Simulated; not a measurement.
# Al: energy over the lattice constants a and c, part 2 of 2

How does the energy of Al (P6_3/mmc, No. 194; 4 atoms in the cell) change over two coordinates at once? A grid of runs gives the map.

DFT PBE+D3(BJ), scalar-relativistic, plane waves, PAW. The steps go on from the part before.

### 7 Point (2.899 Å, 8.177 Å)

Contents of input.yaml:

```yaml
crystal:
  lattice:
    - [2.8992, 0.0, 0.0]
    - [-1.4496, 2.5107808507, 0.0]
    - [0.0, 0.0, 8.1771]
  atoms:
    - { symbol: Al, position: [0.0, 0.0, 0.0] }
    - { symbol: Al, position: [0.3333333333, 0.6666666667, 0.25] }
    - { symbol: Al, position: [0.0, 0.0, 0.5] }
    - { symbol: Al, position: [0.6666666667, 0.3333333333, 0.75] }
basis:
  ecutwfc: 420
kpoints:
  mp_grid: { grid: [18, 18, 4] }
hamiltonian:
  xc: pbe
  dispersion: d3bj
scf:
  occupations: { method: gaussian, width: 0.15 }
output:
  forces: true
  stress: true
  eigenvalues: true
```

Launch:

```sh
$ dft run input.yaml --threads 2 --pin off --max-ram 4096MiB --backend cpu --events-out ev --progress --plain --runs-dir out
```

The program printed (excerpt; [...] marks lines left out):

```text
[...]
SCF converged after 6 iterations
Free energy (F): -2150.943454 eV
[...]
E sigma→0 (E₀):  -2150.934613 eV
Entropy (-TS):   -0.017682 eV (-4.420 meV/atom)
Fermi energy:    9.019820 eV
[...]
--- Forces (eV/Å), atoms counted from 1 ---
  atom   1  Al     0.00000000    -0.00000000     0.00000000
  atom   2  Al     0.00000000     0.00000000     0.00000000
  atom   3  Al     0.00000000     0.00000000    -0.00000000
  atom   4  Al     0.00000000    -0.00000000     0.00000000
[...]
--- Stress (GPa, compression-positive) ---
        3.197914      -0.000000       0.000000
       -0.000000       3.197914       0.000000
        0.000000       0.000000      20.847630
  P = ⅓ Tr σ = 9.0812 GPa (90.812 kbar)
--- Band table (eV; the first three rows and the last of 111) ---
  k-point 0: bands = ["-2.8089", "-0.6218", "-0.6198", "5.1095", "6.4733", "15.7271", "15.8300", "18.1511", "18.1511", "18.4480", "18.4480", "19.6371", "19.6371", "19.9247"]
[...]
```

Wall time 1.6 s (2 threads of Intel Xeon 6975P-C (Granite Rapids), shared host); peak memory 0.42 GiB.

That is 100 meV/atom from the zero.

### 8 Point (2.815 Å, 8.976 Å)

Edit input.yaml of step 7 so:

```diff
@@ -2,5 +2,5 @@
   lattice:
-    - [2.8992, 0.0, 0.0]
-    - [-1.4496, 2.5107808507, 0.0]
-    - [0.0, 0.0, 8.1771]
+    - [2.814778236, 0.0, 0.0]
+    - [-1.407389118, 2.4376694584, 0.0]
+    - [0.0, 0.0, 8.9756]
   atoms:
```

Launch:

```sh
$ dft run input.yaml --threads 2 --pin off --max-ram 4096MiB --backend cpu --events-out ev --progress --plain --runs-dir out
```

The program printed (excerpt; [...] marks lines left out):

```text
[...]
SCF converged after 6 iterations
Free energy (F): -2151.315638 eV
[...]
E sigma→0 (E₀):  -2151.307718 eV
Entropy (-TS):   -0.015839 eV (-3.960 meV/atom)
Fermi energy:    8.667950 eV
[...]
--- Forces (eV/Å), atoms counted from 1 ---
  atom   1  Al    -0.00000000     0.00000000     0.00000000
  atom   2  Al    -0.00000000     0.00000000     0.00000000
  atom   3  Al     0.00000000     0.00000000    -0.00000000
  atom   4  Al     0.00000000    -0.00000000     0.00000000
[...]
--- Stress (GPa, compression-positive) ---
        1.734992       0.000000       0.000000
        0.000000       1.734992       0.000000
        0.000000       0.000000       4.595852
  P = ⅓ Tr σ = 2.6886 GPa (26.886 kbar)
--- Band table (eV; the first three rows and the last of 111) ---
  k-point 0: bands = ["-2.9313", "-1.1094", "-1.1068", "3.9597", "4.5105", "12.7182", "12.7360", "19.4841", "19.4841", "19.6176", "19.6176", "20.5667", "20.5667", "20.7252"]
[...]
```

It took 1.7 s on 2 threads of Intel Xeon 6975P-C (Granite Rapids), shared host; peak memory 0.43 GiB.

On the map this point reads 7 meV/atom.

### 9 Point (2.798 Å, 9.242 Å)

Edit input.yaml of step 8 so:

```diff
@@ -2,5 +2,5 @@
   lattice:
-    - [2.814778236, 0.0, 0.0]
-    - [-1.407389118, 2.4376694584, 0.0]
-    - [0.0, 0.0, 8.9756]
+    - [2.7979, 0.0, 0.0]
+    - [-1.39895, 2.4230524772, 0.0]
+    - [0.0, 0.0, 9.2417962341]
   atoms:
```

Launch:

```sh
$ dft run input.yaml --threads 2 --pin off --max-ram 4096MiB --backend cpu --events-out ev --progress --plain --runs-dir out
```

The program printed (excerpt; [...] marks lines left out):

```text
Warning: RAYON_NUM_THREADS=2 ignored (pool sized by the plan → 2); use --threads N
[...]
[... 3 set-up lines as earlier in the session ...]
[...]
Crystal: 4 atoms, lattice volume = 62.654 Å³
Basis set: ecut = 420 eV, 1231 PW (Γ), exchange–correlation on 40×40×128 points (8 copies of the dense FFT grid, shifted against one another)
Bands: 10, of which v1, the nominal top of the filled ones, is band 6 counted from 1 (5 counted from 0)
[... 2 set-up lines as earlier in the session ...]
k-points: 111 of 1296
[...]
SCF iter   1: F=—  HF=-2151.339462 eV  |F-HF|=—  |Δ(HF+E_count)|=         —  Δρ=1.41e-3  dr2=1.38e-3  ethr=1.77e-3  ⟨swp⟩=6.9  Hψ=9371  notcnv=0
[...]
SCF iter   6: F=-2151.339441 eV  HF=-2151.339441 eV  |F-HF|=2.62e-9  |Δ(HF+E_count)|=   2.46e-8  Δρ=3.35e-6  dr2=7.87e-9  ethr=8.33e-10  ⟨swp⟩=5.4  Hψ=4656  notcnv=0
[...]
SCF converged after 6 iterations
Free energy (F): -2151.339441 eV
[...]
E sigma→0 (E₀):  -2151.330305 eV
Entropy (-TS):   -0.018273 eV (-4.568 meV/atom)
Fermi energy:    8.461222 eV
[...]
--- Forces (eV/Å), atoms counted from 1 ---
  atom   1  Al     0.00000000    -0.00000000     0.00000000
  atom   2  Al     0.00000000     0.00000000     0.00000000
  atom   3  Al     0.00000000     0.00000000     0.00000000
  atom   4  Al     0.00000000    -0.00000000     0.00000000
[...]
--- Stress (GPa, compression-positive) ---
        1.163840       0.000000       0.000000
       -0.000000       1.163840       0.000000
        0.000000       0.000000       0.928798
  P = ⅓ Tr σ = 1.0855 GPa (10.855 kbar)
--- Band table (eV; the first three rows and the last of 111) ---
  k-point 0: bands = ["-2.9959", "-1.2777", "-1.2722", "3.6390", "3.9016", "11.8152", "11.8264", "19.7246", "19.7246", "19.8160"]
[...]
```

It took 1.2 s on 2 threads of Intel Xeon 6975P-C (Granite Rapids), shared host; peak memory 0.4 GiB.

On the map this point reads 0.6 meV/atom.

### 10 Point (2.882 Å, 9.508 Å)

Edit input.yaml of step 9 so:

```diff
@@ -2,5 +2,5 @@
   lattice:
-    - [2.7979, 0.0, 0.0]
-    - [-1.39895, 2.4230524772, 0.0]
-    - [0.0, 0.0, 9.2417962341]
+    - [2.8823, 0.0, 0.0]
+    - [-1.44115, 2.4961450213, 0.0]
+    - [0.0, 0.0, 9.508]
   atoms:
```

Launch:

```sh
$ dft run input.yaml --threads 2 --pin off --max-ram 4096MiB --backend cpu --events-out ev --progress --plain --runs-dir out
```

The program printed (excerpt; [...] marks lines left out):

```text
[...]
SCF converged after 6 iterations
Free energy (F): -2151.251339 eV
[...]
E sigma→0 (E₀):  -2151.241920 eV
Entropy (-TS):   -0.018838 eV (-4.710 meV/atom)
Fermi energy:    7.545910 eV
[...]
--- Forces (eV/Å), atoms counted from 1 ---
  atom   1  Al     0.00000000    -0.00000000     0.00000000
  atom   2  Al     0.00000000     0.00000000     0.00000000
  atom   3  Al     0.00000000     0.00000000    -0.00000000
  atom   4  Al     0.00000000    -0.00000000     0.00000000
[...]
--- Stress (GPa, compression-positive) ---
       -5.549766       0.000000       0.000000
        0.000000      -5.549766       0.000000
        0.000000       0.000000      -5.261322
  P = ⅓ Tr σ = -5.4536 GPa (-54.536 kbar)
--- Band table (eV; the first three rows and the last of 111) ---
  k-point 0: bands = ["-3.3077", "-1.6825", "-1.6774", "3.0813", "3.1221", "10.7511", "10.7615", "18.0872", "18.0872", "18.2926", "18.2926", "19.2665", "19.2665", "19.4534"]
[...]
```

Run time: 1.7 s. Hardware: 2 threads of Intel Xeon 6975P-C (Granite Rapids), shared host; peak memory 0.43 GiB.

On the map this point reads 23 meV/atom.

### 11 The run at (2.730 Å, 8.710 Å)

Edit input.yaml of step 10 so:

```diff
@@ -2,5 +2,5 @@
   lattice:
-    - [2.8823, 0.0, 0.0]
-    - [-1.44115, 2.4961450213, 0.0]
-    - [0.0, 0.0, 9.508]
+    - [2.7303, 0.0, 0.0]
+    - [-1.36515, 2.36450916, 0.0]
+    - [0.0, 0.0, 8.7095]
   atoms:
```

Launch:

```sh
$ dft run input.yaml --threads 2 --pin off --max-ram 4096MiB --backend cpu --events-out ev --progress --plain --runs-dir out
```

The program printed (excerpt; [...] marks lines left out):

```text
[...]
SCF converged after 6 iterations
Free energy (F): -2151.058927 eV
[...]
E sigma→0 (E₀):  -2151.051501 eV
Entropy (-TS):   -0.014850 eV (-3.713 meV/atom)
Fermi energy:    9.688397 eV
[...]
--- Forces (eV/Å), atoms counted from 1 ---
  atom   1  Al     0.00000000     0.00000000     0.00000000
  atom   2  Al    -0.00000000     0.00000000     0.00000000
  atom   3  Al    -0.00000000     0.00000000     0.00000000
  atom   4  Al     0.00000000    -0.00000000     0.00000000
[...]
--- Stress (GPa, compression-positive) ---
       12.252895       0.000000       0.000000
        0.000000      12.252895       0.000000
        0.000000       0.000000      16.002252
  P = ⅓ Tr σ = 13.5027 GPa (135.027 kbar)
--- Band table (eV; the first three rows and the last of 111) ---
  k-point 0: bands = ["-2.5622", "-0.6300", "-0.6299", "4.6310", "5.4145", "13.9558", "13.9765", "21.2285", "21.2285", "21.2292"]
[...]
```

Wall time 1 s (2 threads of Intel Xeon 6975P-C (Granite Rapids), shared host); peak memory 0.4 GiB.

That is 71 meV/atom from the zero.

### 12 All points together

121 points were computed. Energies in meV/atom, from the relaxed crystal:

```tsv
lattice constant c (Å) ↓, lattice constant a (and b) (Å) →	2.730	2.747	2.764	2.781	2.798	2.815	2.832	2.849	2.865	2.882	2.899
10.573	82	81	82	85	90	96	103	112	122	133	145
10.306	57	56	56	58	62	67	74	81	90	100	110
10.040	38	35	34	35	37	41	46	52	59	68	78
9.774	24	19	17	16	16	19	23	28	35	42	51
9.508	16	10	6	4	4	5	7	11	16	23	30
9.242	20	12	7	3	1	0	1	3	6	11	17
8.976	37	27	20	14	9	7	5	5	6	9	12
8.710	71	58	48	39	32	27	23	20	18	18	20
8.443	124	108	95	83	73	65	59	54	51	49	48
8.177	204	185	169	155	143	132	123	115	109	104	100
7.911	320	298	278	260	244	229	215	203	193	183	175
```

The pressure (GPa) at each point:

```tsv
lattice constant c (Å) ↓, lattice constant a (and b) (Å) →	2.730	2.747	2.764	2.781	2.798	2.815	2.832	2.849	2.865	2.882	2.899
10.573	−2.5	−3.5	−4.5	−5.4	−6.2	−6.9	−7.6	−8.2	−8.8	−9.3	−9.8
10.306	−1.5	−2.5	−3.6	−4.5	−5.3	−6.1	−6.9	−7.5	−8.2	−8.7	−9.2
10.040	−0.2	−1.3	−2.4	−3.4	−4.3	−5.1	−5.9	−6.6	−7.3	−7.9	−8.5
9.774	1.5	0.3	−0.8	−1.9	−2.9	−3.8	−4.7	−5.4	−6.2	−6.8	−7.5
9.508	3.6	2.3	1.0	−0.1	−1.2	−2.1	−3.1	−3.9	−4.7	−5.5	−6.1
9.242	6.2	4.8	3.5	2.2	1.1	0.0	−1.0	−2.0	−2.8	−3.6	−4.4
8.976	9.4	7.9	6.5	5.1	3.9	2.7	1.6	0.5	−0.4	−1.3	−2.1
8.710	13.5	11.8	10.3	8.8	7.4	6.1	4.9	3.8	2.7	1.7	0.8
8.443	18.5	16.7	15.0	13.4	11.9	10.4	9.1	7.8	6.7	5.5	4.5
8.177	24.7	22.7	20.9	19.1	17.4	15.8	14.3	12.9	11.5	10.3	9.1
7.911	32.3	30.1	28.0	26.0	24.2	22.4	20.7	19.1	17.6	16.1	14.7
```

### 13 Outcome

This closing draws on all 2 parts.

| quantity | value |
| --- | --- |
| lowest point | (2.815 Å, 9.242 Å), 0 meV/atom |
| highest computed point | (2.730 Å, 7.911 Å), 320 meV/atom above the lowest |
| pressure (GPa) | −9.8 at (2.899 Å, 10.573 Å) to 32.3 at (2.730 Å, 7.911 Å); 0.0 at the lowest point |
| time for all points | 3 min on 2 threads, shared host |

The lowest computed point is at (2.815 Å, 9.242 Å), which is the relaxed crystal itself. No other kind of well shows on this grid. The highest computed point, (2.730 Å, 7.911 Å), lies 320 meV/atom above the lowest. Round the minimum the valley is somewhat tilted: raising lattice constant a (and b) shifts the best value of lattice constant c downwards (coupling k₁₂/√(k₁₁k₂₂) about 0.4).
